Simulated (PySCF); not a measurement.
# Accurate constants of RbBr, step by step

What constants does extrapolated CCSD(T) give for RbBr, and what does each step add?

The runs use PySCF 2.14.0; CCSD(T) on RHF, spin-free X2C with a Gaussian nucleus.

2 further runs of the same task are left out: 2 set aside as unsound or not needed.

## Step 1: Set-up

```yaml
molecule: RbBr
state: singlet, unpaired electrons none
smaller_basis: Rb cc-pwCVDZ-X2C, Br aug-cc-pVDZ-DK
larger_basis: Rb cc-pwCVTZ-X2C, Br aug-cc-pVTZ-DK
frozen_core_orbitals: 28
extrapolation: correlation as n⁻³ (n = 2, 3), Hartree–Fock as (n+1)·exp(−9√n)
corrections: none
distances_Å: 2.5970, 2.7150, 2.8330, 2.9511, 3.0691, 3.2167, 3.3642
masses_u: 84.9118, 78.9183
dissociation_limit: Rb + Br
```

Launch:

```
$ OMP_NUM_THREADS=4 python comp.py task.json out
```

## Step 2: Coupled cluster at each distance

**Question.** What will these runs give? Wanted: for each run, Re; ωe; ωexe; αe; De.

As calculated:

```csv
level,Re (Å),ωe (cm⁻¹),ωexe (cm⁻¹),αe (cm⁻¹),De (eV)
"CCSD(T), smaller basis",3.0320,159.8,0.454,0.000176,3.726
"CCSD(T), larger basis",2.9762,165.4,0.459,0.000183,3.856
HF/CBS,3.0369,157.6,0.440,0.000177,3.005
MP2/CBS,2.9457,169.3,0.473,0.000188,4.048
CCSD/CBS,2.9638,167.0,0.464,0.000186,3.845
CCSD(T)/CBS,2.9580,167.7,0.466,0.000186,3.931
```

Differences from the measured constants:

```csv
level,Re (mÅ),ωe (%)
"CCSD(T), smaller basis",+87,-5.7
"CCSD(T), larger basis",+32,-2.4
HF/CBS,+92,-7.0
MP2/CBS,+1,-0.1
CCSD/CBS,+19,-1.5
CCSD(T)/CBS,+13,-1.0
```

The last step gives Re = 2.9580 Å, ωe = 167.7 cm⁻¹ and De = 3.931 eV; the smaller basis alone is off from it by +74.1 mÅ and -0.21 eV. Near the minimum the mean field binds by 2.99 eV and correlation adds 0.94 eV of binding. Measured (Huber and Herzberg, Constants of Diatomic Molecules, 1979): Re = 2.944744 Å, ωe = 169.46 cm⁻¹, so the last step misses by +13.2 mÅ and -1.7 cm⁻¹. T1 is 0.009. Spin–orbit coupling and excitations beyond (T) are left out.

**Sources of the measured values.**

Huber and Herzberg, Constants of Diatomic Molecules, 1979 reports, for the gas: bond length Re 2.94474 Å; harmonic wavenumber ωe 169.46 cm⁻¹.
